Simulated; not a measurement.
**H₂Se (singlet): correlated methods under varied settings at distance Se1–H3 = 2.647 Å**

Aim: run H₂Se (singlet) at one geometry under a spread of methods and options, and see what each costs and gives.

Method: the settings change from run to run; program: unnamed code, Gaussian basis.

17 further runs of the same task are left out: 16 that didn't finish, 1 set aside as unsound or not needed. Runs told in other sessions of the task aren't counted.

**1. What is computed**

The geometry derives from a PBE0/def2-TZVP stationary point (not a proven minimum). One bond is set to the value named and the two fragments are kept rigid. No spin-orbit coupling is included. The filled d shell of Se may be among the frozen orbitals whatever the setting's name suggests.

3 atoms, charge 0, spin multiplicity 1.

Atoms are counted from 1 here; the program's logs count them from 0.

Bond lengths: Se1–H2 1.467 Å.

**2. CCSD(T) on RHF/cc-pVDZ**

in.yaml

```yaml
crystal:
  periodic: [false, false, false]
  atoms:
    - {symbol: Se, position_ang: [0.000000, -0.035835, -0.010494]}
    - {symbol: H, position_ang: [0.000000, 0.990663, -1.058284]}
    - {symbol: H, position_ang: [0.000000, 1.816556, 1.880342]}
basis:
  gaussian: {orbitals: cc-pVDZ}
magnetization: {spin_polarized: false}
correlation: {method: ccsd_t, electrons: all}
```

Command:

```console
$ dft run in.yaml --threads 1 --pin off --events-out ev --progress --plain --max-ram 2393MiB
```

Log (excerpt; [...] marks lines left out):

```text
Functional definition: HF
  name "HF"
  cite "Fock, Z. Phys. 61, 126 (1930) doi:10.1007/BF01340294"
  parent pbe
[...]
419 factors; integrals over basis functions are off by at most 5.0e-4 eV
[...]
mean field -65329.53781237 eV, -2400.8162326534 hartree, gradient 1.7e-6 eV, S^2 0.000000; 0 other end points of the search recorded, 0 dependent functions left out; unrestricted orbitals would lower it
unrestricted determinant -65331.31366494 eV, -2400.8814940317 hartree, S^2 0.8985
reference -65329.53781237 eV, -2400.8162326534 hartree; 18, 18 occupied and 19, 19 virtual orbitals, 419 factors
second order -4.69522933 eV of doubles, -0.00000000 eV of singles
cycle   1  -5.04568769 eV  change   -7.6e-1 eV  update   1.1e-1
[...]
cycle  13  -5.80249288 eV  change    2.4e-6 eV  update   9.6e-7
perturbative correction -0.28622761 eV, -0.0105186707 hartree
WARN: these amplitudes may be one of several solutions (largest doubles amplitude 0.43, level shift 2.22 eV)
Total energy: -65335.62653286 eV, -2401.0399890042 hartree
```

It took 1.3 s on 1 thread of Arm Neoverse V1, shared host.

From the report: correlation -6.0887 eV; T1 0.012; largest double amplitude 0.43. The report flags that the cluster equations may have other roots.

**3. NEVPT4(SD)(6,6)/6-31G**

in.yaml

```yaml
crystal:
  periodic: [false, false, false]
  atoms:
    - {symbol: Se, position_ang: [0.000000, -0.035835, -0.010494]}
    - {symbol: H, position_ang: [0.000000, 0.990663, -1.058284]}
    - {symbol: H, position_ang: [0.000000, 1.816556, 1.880342]}
basis:
  gaussian: {orbitals: 6-31G, point_charges: [{charge: -0.50, position_ang: [3.812, 0.826, -0.475]}]}
correlation: {method: fic_nevpt4_sd, electrons: outside_noble_gas, active_space: {window: {electrons: 6, orbitals: 6}, states: [{multiplicity: 1, weights: [1, 1]}, {multiplicity: 3, weights: [1]}]}}
```

Launched as before.

Log (excerpt; [...] marks lines left out):

```text
Functional definition: HF
  name "HF"
  cite "Fock, Z. Phys. 61, 126 (1930) doi:10.1007/BF01340294"
  parent pbe
[...]
514 factors; integrals over basis functions are off by at most 7.4e-8 eV
[...]
mean field -65320.38851717 eV, -2400.4800022564 hartree, gradient 8.6e-6 eV, S^2 0.000000; 0 other end points of the search recorded, 0 dependent functions left out; unrestricted orbitals would lower it
reference -65320.38851717 eV, -2400.4800022564 hartree; 18, 18 occupied and 15, 15 virtual orbitals, 514 factors
state -65323.03333412 eV, -2400.5771974868 hartree
state -65322.50979145 eV, -2400.5579576485 hartree
state -65323.03333412 eV, -2400.5771974868 hartree; corrected -65323.89878705 eV, -2400.6090022952 hartree
state -65322.50979145 eV, -2400.5579576485 hartree; corrected -65323.26594337 eV, -2400.5857457190 hartree
state -65322.60625816 eV, -2400.5615027346 hartree
state -65322.60625816 eV, -2400.5615027346 hartree; corrected -65323.37678651 eV, -2400.5898191291 hartree
Total energy: -65323.51383898 eV, -2400.5948557144 hartree
```

It took 2.2 s on 1 thread of Arm Neoverse V1, shared host.

From the report: 400 determinants; active occupations (of the averaged states) 1.97, 1.77, 1.33, 0.89, 0.04, 0.00.

**4. NEVPT4(SD)(6,3)/6-31G**

in.yaml

```yaml
crystal:
  periodic: [false, false, false]
  atoms:
    - {symbol: Se, position_ang: [0.000000, -0.035835, -0.010494]}
    - {symbol: H, position_ang: [0.000000, 0.990663, -1.058284]}
    - {symbol: H, position_ang: [0.000000, 1.816556, 1.880342]}
basis:
  gaussian: {orbitals: 6-31G, point_charges: [{charge: -1.00, position_ang: [3.793, 0.475, -0.178]}]}
correlation: {method: fic_nevpt4_sd, electrons: outside_noble_gas, active_space: {window: {electrons: 6, orbitals: 3}}}
accuracy: high
```

Launched as before.

Log (excerpt; [...] marks lines left out):

```text
Functional definition: HF
  name "HF"
  cite "Fock, Z. Phys. 61, 126 (1930) doi:10.1007/BF01340294"
  parent pbe
[...]
505 factors; integrals over basis functions are off by at most 3.7e-9 eV
[...]
mean field -65320.32921859 eV, -2400.4778230737 hartree, gradient 4.0e-8 eV, S^2 0.000000; 0 other end points of the search recorded, 0 dependent functions left out; unrestricted orbitals would lower it
reference -65320.32921859 eV, -2400.4778230737 hartree; 18, 18 occupied and 15, 15 virtual orbitals, 505 factors
state -65320.32921859 eV, -2400.4778230737 hartree
state -65320.32921859 eV, -2400.4778230737 hartree; corrected -65323.19423763 eV, -2400.5831105815 hartree
WARN: 3 active orbitals are nearly empty or full. The corrections depend on them more than the energy does, and are more stable in an active space without them
Total energy: -65323.19423763 eV, -2400.5831105815 hartree
```

Run time: 0.72 s. Hardware: 1 thread of Arm Neoverse V1, shared host.

From the report: 1 determinant; active occupations 2.00, 2.00, 2.00. The report marks this result as in doubt.

**5. HF/6-31G**

in.yaml

```yaml
crystal:
  periodic: [false, false, false]
  atoms:
    - {symbol: Se, position_ang: [0.000000, -0.035835, -0.010494]}
    - {symbol: H, position_ang: [0.000000, 0.990663, -1.058284]}
    - {symbol: H, position_ang: [0.000000, 1.816556, 1.880342]}
basis:
  gaussian: {orbitals: 6-31G}
magnetization: {spin_polarized: false}
hamiltonian: {xc: hf}
accuracy: high
output: {forces: true, orbitals: {seedname: orbitals}}
```

Launched as before.

Log (excerpt; [...] marks lines left out):

```text
Functional definition: HF
  name "HF"
  cite "Fock, Z. Phys. 61, 126 (1930) doi:10.1007/BF01340294"
  parent pbe
[...]
505 factors; integrals over basis functions are off by at most 3.7e-9 eV
[...]
mean field -65320.44092770 eV, -2400.4819283080 hartree, gradient 3.3e-8 eV, S^2 0.000000; 0 other end points of the search recorded, 0 dependent functions left out
[...]
reference -65320.44092770 eV, -2400.4819283080 hartree; 18, 18 occupied and 15, 15 virtual orbitals, 505 factors
Total energy: -65320.44092770 eV, -2400.4819283080 hartree
Atom 0 at     0.000000    -0.035835    -0.010494 Å, force     0.000000     2.099510     2.295736 eV/Å
Atom 1 at     0.000000     0.990663    -1.058284 Å, force    -0.000000     0.090835    -0.019179 eV/Å
Atom 2 at     0.000000     1.816556     1.880342 Å, force    -0.000000    -2.190346    -2.276557 eV/Å
Dipole moment:     0.000000     0.163552    -0.134512 e Å
```

Wall time 0.6 s (1 thread of Arm Neoverse V1, shared host).

**6. CASSCF(16,8)/def2-SVP**

in.yaml

```yaml
crystal:
  periodic: [false, false, false]
  atoms:
    - {symbol: Se, position_ang: [0.000000, -0.035835, -0.010494]}
    - {symbol: H, position_ang: [0.000000, 0.990663, -1.058284]}
    - {symbol: H, position_ang: [0.000000, 1.816556, 1.880342]}
basis:
  gaussian: {orbitals: def2-SVP}
correlation: {active_space: {window: {electrons: 16, orbitals: 8}}}
accuracy: high
output: {forces: true}
```

Same command.

Log (excerpt; [...] marks lines left out):

```text
Functional definition: HF
  name "HF"
  cite "Fock, Z. Phys. 61, 126 (1930) doi:10.1007/BF01340294"
  parent pbe
[...]
690 factors; integrals over basis functions are off by at most 4.4e-9 eV
[...]
mean field -65322.29444359 eV, -2400.5500437605 hartree, gradient 3.1e-8 eV, S^2 0.000000; 0 other end points of the search recorded, 0 dependent functions left out
reference -65322.29444359 eV, -2400.5500437605 hartree; 18, 18 occupied and 24, 24 virtual orbitals, 690 factors
state -65322.29444359 eV, -2400.5500437605 hartree
[...]
Total energy: -65322.29444359 eV, -2400.5500437605 hartree
Atom 0 at     0.000000    -0.035835    -0.010494 Å, force     0.000000     2.370927     2.109996 eV/Å
Atom 1 at     0.000000     0.990663    -1.058284 Å, force     0.000000    -0.132256     0.225025 eV/Å
Atom 2 at     0.000000     1.816556     1.880342 Å, force    -0.000000    -2.238671    -2.335021 eV/Å
Dipole moment:     0.000000     0.069961    -0.171869 e Å
```

Run time: 4.2 s. Hardware: 1 thread of Arm Neoverse V1, shared host.

From the report: 1 determinant; active occupations 2.00, 2.00, 2.00, 2.00, 2.00, 2.00, 2.00, 2.00. With so small a space the active step adds no correlation: the energy is the mean field's.

**7. CCSD(T)/STO-3G**

in.yaml

```yaml
crystal:
  periodic: [false, false, false]
  atoms:
    - {symbol: Se, position_ang: [0.000000, -0.035835, -0.010494]}
    - {symbol: H, position_ang: [0.000000, 0.990663, -1.058284]}
    - {symbol: H, position_ang: [0.000000, 1.816556, 1.880342]}
basis:
  gaussian: {orbitals: STO-3G}
magnetization: {spin_polarized: true, initial_magnetization: 0}
hamiltonian: {xc: {name: r2SCAN}}
correlation: {method: ccsd_t, electrons: outside_noble_gas}
```

The command is unchanged.

Log (excerpt; [...] marks lines left out):

```text
Functional definition: r2SCAN
  name "r2SCAN"
  cite "Furness, Kaplan, Ning, Perdew & Sun, J. Phys. Chem. Lett. 11, 8208 (2020) doi:10.1021/acs.jpclett.0c02405"
  cite "Furness, Kaplan, Ning, Perdew & Sun, J. Phys. Chem. Lett. 11, 9248 (2020) doi:10.1021/acs.jpclett.0c03077"
  parent r2scan
[...]
199 factors; integrals over basis functions are off by at most 1.1e-5 eV
[...]
mean field -64653.70374913 eV, -2375.9797889262 hartree, gradient 3.2e-6 eV, S^2 0.742291; 10 other end points of the search recorded, 0 dependent functions left out
14 core orbitals not correlated: weight in the atoms' cores, before any rotation towards them, 0.998 or more for the frozen orbitals, at most 0.000 for the correlated occupied ones
reference -64614.90303429 eV, -2374.5538889559 hartree; 4, 4 occupied and 2, 2 virtual orbitals, 199 factors
second order -0.46161286 eV of doubles, -0.22100597 eV of singles
cycle   1  -0.89882665 eV  change   -2.1e-1 eV  update   4.8e-2
[...]
cycle  18  -1.26663760 eV  change   -3.9e-6 eV  update   5.0e-7
perturbative correction -0.00789245 eV, -0.0002900424 hartree
WARN: these amplitudes may be one of several solutions (largest doubles amplitude 0.65, level shift 0.00 eV)
Total energy: -64616.17756435 eV, -2374.6007270716 hartree
```

Run time: 6.5 s. Hardware: 1 thread of Arm Neoverse V1, shared host.

From the report: ⟨S²⟩ of the determinant 0.742 (pure singlet: 0.00); correlation -1.2745 eV; T1 0.065; largest double amplitude 0.65. The determinant of CCSD(T) (⟨S²⟩ 0.74) is far from a pure spin state, so its energy mixes those of several spin states; high orders of coupled cluster remove much of that, low ones don't. The orbitals are Kohn-Sham ones, so correlation energy and T1 don't compare with those on Hartree-Fock orbitals. The report flags that the cluster equations may have other roots.

**8. CCSD on UHF/6-31G**

Changes to in.yaml since step 7:

```diff
@@ -7,5 +7,5 @@
 basis:
-  gaussian: {orbitals: STO-3G}
+  gaussian: {orbitals: 6-31G}
 magnetization: {spin_polarized: true, initial_magnetization: 0}
-hamiltonian: {xc: {name: r2SCAN}}
-correlation: {method: ccsd_t, electrons: outside_noble_gas}
+correlation: {method: ccsd, electrons: outside_noble_gas, diis_vectors: 1}
+output: {forces: true}
```

The command is unchanged.

Log (excerpt; [...] marks lines left out):

```text
Functional definition: HF
  name "HF"
  cite "Fock, Z. Phys. 61, 126 (1930) doi:10.1007/BF01340294"
  parent pbe
[...]
319 factors; integrals over basis functions are off by at most 7.1e-4 eV
[...]
mean field -65322.19114834 eV, -2400.5462477299 hartree, gradient 3.6e-6 eV, S^2 0.889977; 13 other end points of the search recorded, 0 dependent functions left out
determinant -65322.19114834 eV, -2400.5462477299 hartree, with singles and doubles -65323.73820871 eV, -2400.6031011501 hartree
determinant -65321.85805389 eV, -2400.5340067347 hartree, with singles and doubles -65323.22244752 eV, -2400.5841472758 hartree
determinant -65322.19114834 eV, -2400.5462477299 hartree, with singles and doubles -65323.88038090 eV, -2400.6083258817 hartree
determinant -65321.85805389 eV, -2400.5340067347 hartree, with singles and doubles -65323.25144944 eV, -2400.5852130769 hartree
determinant -65320.44078338 eV, -2400.4819230042 hartree, with singles and doubles -65323.87414571 eV, -2400.6080967428 hartree
14 core orbitals not correlated: weight in the atoms' cores, before any rotation towards them, 1.000 or more for the frozen orbitals, at most 0.000 for the correlated occupied ones
reference -65322.19114834 eV, -2400.5462477299 hartree; 4, 4 occupied and 15, 15 virtual orbitals, 319 factors
second order -1.09338657 eV of doubles, -0.00000000 eV of singles
cycle   1  -1.68923247 eV  change    9.5e-8 eV  update   1.5e-6
[...]
cycle   4  -1.68923212 eV  change    4.1e-8 eV  update   1.5e-7
[...]
Total energy: -65323.88038046 eV, -2400.6083258653 hartree
Atom 0 at     0.000000    -0.035835    -0.010494 Å, force    -0.000000     0.266878     1.501400 eV/Å
Atom 1 at     0.000000     0.990663    -1.058284 Å, force    -0.000000     0.621317    -0.545757 eV/Å
Atom 2 at     0.000000     1.816556     1.880342 Å, force    -0.000000    -0.888195    -0.955643 eV/Å
Dipole moment:    -0.000000     0.142850    -0.130532 e Å
```

Run time: 2.4 s. Hardware: 1 thread of Arm Neoverse V1, shared host.

From the report: ⟨S²⟩ of the determinant 0.890 (pure singlet: 0.00); correlation -1.6892 eV; T1 0.080; largest double amplitude 0.42. The determinant of CCSD (⟨S²⟩ 0.89) is far from a pure spin state, so its energy mixes those of several spin states; that is harmless only where they are near-degenerate.

**9. BCCD(T) on RHF/6-31G**

Changes to in.yaml since step 8:

```diff
@@ -8,4 +8,5 @@
   gaussian: {orbitals: 6-31G}
-magnetization: {spin_polarized: true, initial_magnetization: 0}
-correlation: {method: ccsd, electrons: outside_noble_gas, diis_vectors: 1}
+magnetization: {spin_polarized: false}
+correlation: {method: bccd_t, electrons: outside_noble_gas}
+scf: {lower_state_search: off}
 output: {forces: true}
```

Launched as before.

Log (excerpt; [...] marks lines left out):

```text
Functional definition: HF
  name "HF"
  cite "Fock, Z. Phys. 61, 126 (1930) doi:10.1007/BF01340294"
  parent pbe
[...]
319 factors; integrals over basis functions are off by at most 7.1e-4 eV
[...]
mean field -65320.44078338 eV, -2400.4819230042 hartree, gradient 2.3e-6 eV, S^2 0.000000; 0 other end points of the search recorded, 0 dependent functions left out; unrestricted orbitals would lower it
14 core orbitals not correlated: weight in the atoms' cores, before any rotation towards them, 1.000 or more for the frozen orbitals, at most 0.000 for the correlated occupied ones
reference -65320.44078338 eV, -2400.4819230042 hartree; 4, 4 occupied and 15, 15 virtual orbitals, 319 factors
second order -2.28012926 eV of doubles, -0.00000000 eV of singles
cycle   1  -2.63108230 eV  change   -6.8e-1 eV  update   1.2e-1
[...]
cycle  15  -3.46198333 eV  change    3.4e-6 eV  update   7.8e-7
perturbative correction -0.07235660 eV, -0.0026590562 hartree
WARN: these amplitudes may be one of several solutions (largest doubles amplitude 0.47, level shift 2.63 eV)
[...]
Total energy: -65323.97512332 eV, -2400.6118076013 hartree
Atom 0 at     0.000000    -0.035835    -0.010494 Å, force     0.000000     0.212033     1.473140 eV/Å
Atom 1 at     0.000000     0.990663    -1.058284 Å, force    -0.000000     0.632560    -0.567932 eV/Å
Atom 2 at     0.000000     1.816556     1.880342 Å, force    -0.000000    -0.844593    -0.905207 eV/Å
Dipole moment:     0.000000     0.143662    -0.130856 e Å
Checks for a lower state left out: starts, cluster_reference, orbital_swaps, neighbouring_geometries, increment
```

Run time: 0.72 s. Hardware: 1 thread of Arm Neoverse V1, shared host.

From the report: correlation -3.5343 eV; largest double amplitude 0.47. The report flags that the cluster equations may have other roots.

**10. CCSDT on UHF/6-31G**

in.yaml

```yaml
crystal:
  periodic: [false, false, false]
  atoms:
    - {symbol: Se, position_ang: [0.000000, -0.035835, -0.010494]}
    - {symbol: H, position_ang: [0.000000, 0.990663, -1.058284]}
    - {symbol: H, position_ang: [0.000000, 1.816556, 1.880342]}
basis:
  gaussian: {orbitals: 6-31G}
magnetization: {spin_polarized: true, initial_magnetization: 0}
correlation: {method: ccsdt, electrons: outside_noble_gas, diis_vectors: 4}
```

The command is unchanged.

Log (excerpt; [...] marks lines left out):

```text
Functional definition: HF
  name "HF"
  cite "Fock, Z. Phys. 61, 126 (1930) doi:10.1007/BF01340294"
  parent pbe
[...]
514 factors; integrals over basis functions are off by at most 7.4e-8 eV
[...]
mean field -65322.19130337 eV, -2400.5462534275 hartree, gradient 8.9e-6 eV, S^2 0.889978; 13 other end points of the search recorded, 0 dependent functions left out
determinant -65322.19130337 eV, -2400.5462534275 hartree, with singles and doubles -65323.73847882 eV, -2400.6031110765 hartree
determinant -65321.85819533 eV, -2400.5340119328 hartree, with singles and doubles -65323.22267126 eV, -2400.5841554982 hartree
determinant -65322.19130337 eV, -2400.5462534275 hartree, with singles and doubles -65323.88063937 eV, -2400.6083353801 hartree
determinant -65321.85819533 eV, -2400.5340119328 hartree, with singles and doubles -65323.25166939 eV, -2400.5852211596 hartree
determinant -65320.44092770 eV, -2400.4819283079 hartree, with singles and doubles -65323.87441677 eV, -2400.6081067039 hartree
14 core orbitals not correlated: weight in the atoms' cores, before any rotation towards them, 1.000 or more for the frozen orbitals, at most 0.000 for the correlated occupied ones
reference -65322.19130337 eV, -2400.5462534275 hartree; 4, 4 occupied and 15, 15 virtual orbitals, 514 factors
second order -1.09348018 eV of doubles, -0.00000000 eV of singles
cycle   1  -1.31390040 eV  change   -2.2e-1 eV  update   4.3e-2
[...]
cycle   7  -1.78656679 eV  change   -2.0e-7 eV  update   4.6e-8
WARN: these amplitudes may be one of several solutions (largest doubles amplitude 0.52, level shift 0.00 eV)
Total energy: -65323.97787016 eV, -2400.6119085459 hartree
```

It took 4.5 s on 1 thread of Arm Neoverse V1, shared host.

From the report: ⟨S²⟩ of the determinant 0.890 (pure singlet: 0.00); correlation -1.7866 eV; T1 0.100; largest double amplitude 0.52. The determinant of CCSDT (⟨S²⟩ 0.89) is far from a pure spin state, so its energy mixes those of several spin states; high orders of coupled cluster remove much of that, low ones don't. The report flags that the cluster equations may have other roots.

**11. The runs in one table**

Where basis and cores are those of an earlier FCI/6-31G run (-65323.9837 eV), and the records show the same count of frozen orbitals and kind of state, the miss against it is given; a blank cell means that this couldn't be shown. † marks a result that the program doubts.

| level | correlated | functions | energy (eV) | from FCI (meV) | time |
| --- | --- | --- | --- | --- | --- |
| CCSD(T) on RHF/cc-pVDZ † | all | 37 | -65335.6265 |  | 1.3 s |
| NEVPT4(SD)(6,6)/6-31G (mean of several states, beside a point charge) | outside noble gas | 33 | -65323.5138 |  | 2.2 s |
| NEVPT4(SD)(6,3)/6-31G (beside a point charge) † | outside noble gas | 33 | -65323.1942 |  | 0.72 s |
| HF/6-31G |  | 33 | -65320.4409 | 3542.8 | 0.6 s |
| CASSCF(16,8)/def2-SVP |  | 42 | -65322.2944 |  | 4.2 s |
| CCSD(T)/STO-3G (on r2SCAN orbitals) † | outside noble gas | 20 | -64616.1776 |  | 6.5 s |
| CCSD on UHF/6-31G | outside noble gas | 33 | -65323.8804 | 103.3 | 2.4 s |
| BCCD(T) on RHF/6-31G † | outside noble gas | 33 | -65323.9751 | 8.6 | 0.72 s |
| CCSDT on UHF/6-31G † | outside noble gas | 33 | -65323.9779 | 5.8 | 4.5 s |

**12. Results**

| quantity | value |
| --- | --- |
| runs | 9 |
| quickest | HF/6-31G, 0.6 s |
| slowest | CCSD(T)/STO-3G (on r2SCAN orbitals) †, 6.5 s |

**Reading.** Total energies in different bases, with other cores or another treatment of relativity can't be set against each other. «valence» and «outside noble gas» are the program's key words; the logs give how many orbitals each freezes, and for Ga to Kr the 3d shell needn't follow the word's plain sense. CCSD(T)/STO-3G (on r2SCAN orbitals) † took 11 times as long as HF/6-31G; the jobs differ in more than the method. Among the correlated runs with a miss given, it spans +6 to +103 meV. Hartree-Fock, CASSCF and CASCI lack dynamic correlation by design.
